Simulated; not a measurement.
Molecular dynamics of Na2H6PtO6

input.yaml

```yaml
accuracy: low
crystal:
  lattice:
    - [6.036024, 0.0, 0.0]
    - [-3.018012, 5.22735, 0.0]
    - [0.0, 0.0, 4.708558]
  atoms:
    - { symbol: Na, position: [0.64362215, 0.30804487, 0.94666626] }
    - { symbol: Na, position: [0.28029146, 0.63208732, 0.06051362] }
    - { symbol: H, position: [0.33163204, 0.33357581, 0.53412181] }
    - { symbol: H, position: [0.14725122, 0.70124798, 0.68879104] }
    - { symbol: H, position: [0.71288255, 0.92183184, 0.56223827] }
    - { symbol: H, position: [0.72941951, 0.75218845, 0.44748856] }
    - { symbol: H, position: [0.99838131, 0.2535215, 0.44683721] }
    - { symbol: H, position: [0.21192641, -0.03177952, 0.48319632] }
    - { symbol: Pt, position: [0.0229104, 0.01353448, -0.01050121] }
    - { symbol: O, position: [0.32619061, 0.36805509, 0.76234528] }
    - { symbol: O, position: [-0.00507442, 0.68538162, 0.77787658] }
    - { symbol: O, position: [0.67221885, 0.95109412, 0.74731017] }
    - { symbol: O, position: [0.70590329, 0.73768613, 0.23664045] }
    - { symbol: O, position: [0.9307504, 0.22146749, 0.23270817] }
    - { symbol: O, position: [0.28573836, -0.00824383, 0.29061332] }
basis:
  ecutwfc: 420.0
kpoints:
  mp_grid: { grid: [2, 2, 2] }
hamiltonian:
  xc: lda
scf:
  occupations: { method: fermi_dirac, width: 0.05 }
  lower_state_search: "off"
md:
  timestep: 0.75
  n_steps: 240
  ensemble: nve
  temperature: 1920.0
  initial_velocities: maxwell_boltzmann
  seed: 94774
```

Launched with:

```bash
$ dft run input.yaml --threads 1 --pin off --max-ram 3072MiB --backend cpu --events-out ev --progress --plain --runs-dir out
```

It goes on from the last frame of an earlier run, with new velocities.

Output, in part (step lines):

```
md step     0: t =     0.00 fs  T =  1920.0 K  F+E_penalty+E_count = -18601.27930312 eV  E_kin = 3.474509 eV  conserved = -18597.80479435 eV  (12 SCF iters)
md step     1: t =     0.75 fs  T =  1839.6 K  F+E_penalty+E_count = -18601.11457219 eV  E_kin = 3.328984 eV  conserved = -18597.78558840 eV  (10 SCF iters)
md step     2: t =     1.50 fs  T =  1746.5 K  F+E_penalty+E_count = -18600.92413915 eV  E_kin = 3.160475 eV  conserved = -18597.76366429 eV  (10 SCF iters)
md step     3: t =     2.25 fs  T =  1769.4 K  F+E_penalty+E_count = -18600.98612615 eV  E_kin = 3.202008 eV  conserved = -18597.78411858 eV  (10 SCF iters)
md step     4: t =     3.00 fs  T =  1802.1 K  F+E_penalty+E_count = -18601.05691920 eV  E_kin = 3.261074 eV  conserved = -18597.79584494 eV  (11 SCF iters)
md step     5: t =     3.75 fs  T =  1759.4 K  F+E_penalty+E_count = -18600.96379358 eV  E_kin = 3.183950 eV  conserved = -18597.77984314 eV  (10 SCF iters)
md step     6: t =     4.50 fs  T =  1725.6 K  F+E_penalty+E_count = -18600.89507014 eV  E_kin = 3.122649 eV  conserved = -18597.77242128 eV  (8 SCF iters)
md step     7: t =     5.25 fs  T =  1755.5 K  F+E_penalty+E_count = -18600.95580640 eV  E_kin = 3.176822 eV  conserved = -18597.77898483 eV  (8 SCF iters)
[... lines left out ...]
md step   239: t =   179.25 fs  T =  1990.0 K  F+E_penalty+E_count = -18601.37516351 eV  E_kin = 3.601153 eV  conserved = -18597.77401050 eV  (7 SCF iters)
md step   240: t =   180.00 fs  T =  2011.9 K  F+E_penalty+E_count = -18601.41785070 eV  E_kin = 3.640872 eV  conserved = -18597.77697910 eV  (10 SCF iters)
```

The steps, from the saved trajectory:

```csv
time (fs),T (K),potential energy less start (eV),conserved less start (meV/atom)
0.0,1920,0.000,0.00
6.0,1804,0.226,1.14
12.0,1934,0.011,2.45
18.0,1813,0.221,1.76
24.0,1704,0.413,1.56
30.0,1948,-0.040,0.66
36.0,1498,0.798,2.23
42.0,1713,0.407,2.11
48.0,2157,-0.412,1.09
54.0,2228,-0.542,1.08
60.0,2126,-0.367,0.46
66.0,1776,0.289,1.91
72.0,1478,0.834,2.29
78.0,1389,1.002,2.72
84.0,1615,0.562,0.71
90.0,1655,0.512,2.14
96.0,2258,-0.595,1.11
102.0,2271,-0.626,0.58
108.0,1581,0.637,1.50
114.0,1585,0.613,0.47
120.0,1839,0.171,1.64
126.0,2037,-0.174,2.50
132.0,1951,-0.019,2.48
138.0,1947,-0.027,1.52
144.0,2262,-0.626,-0.47
150.0,1824,0.190,1.08
156.0,1432,0.933,3.31
162.0,1776,0.305,2.94
168.0,1986,-0.093,1.71
174.0,2294,-0.673,0.25
180.0,2012,-0.139,1.85
```

All steps were run. The conserved energy stayed within 4.9 meV per atom of its start (net change 1.9 meV per atom), so there is no drift, though single steps change it by up to 72 meV in the whole system, a sign of fast motions only just resolved. A run of 0.18 ps of so small a system gives no equilibrium averages. Limits of this set-up: coarse k mesh, low accuracy level.

Mean squared displacements from the first frame to the last, about the centre of mass: Na 0.09 Å², H 0.31 Å², Pt 0.00 Å², O 0.16 Å².

Last frame:

```xyz
15
Lattice="6.0360 0.0000 0.0000 -3.0180 5.2274 0.0000 0.0000 0.0000 4.7086" Properties=species:S:1:pos:R:3
Na 2.839 1.438 4.384
Na -0.029 3.333 0.602
H 1.388 1.824 2.461
H -0.979 4.269 3.065
H 1.756 5.243 2.619
H 2.668 3.877 1.845
H 5.483 1.131 2.050
H 1.259 0.546 2.100
Pt 0.057 0.033 -0.021
O 0.703 1.464 3.303
O -1.904 4.056 3.360
O 1.437 5.196 3.605
O 1.974 3.826 1.018
O 4.949 1.188 1.208
O 1.812 0.291 1.213
```

Run time: 11 min on 1 thread of Arm Neoverse V2 (shared host), peak memory 0.41 GiB.
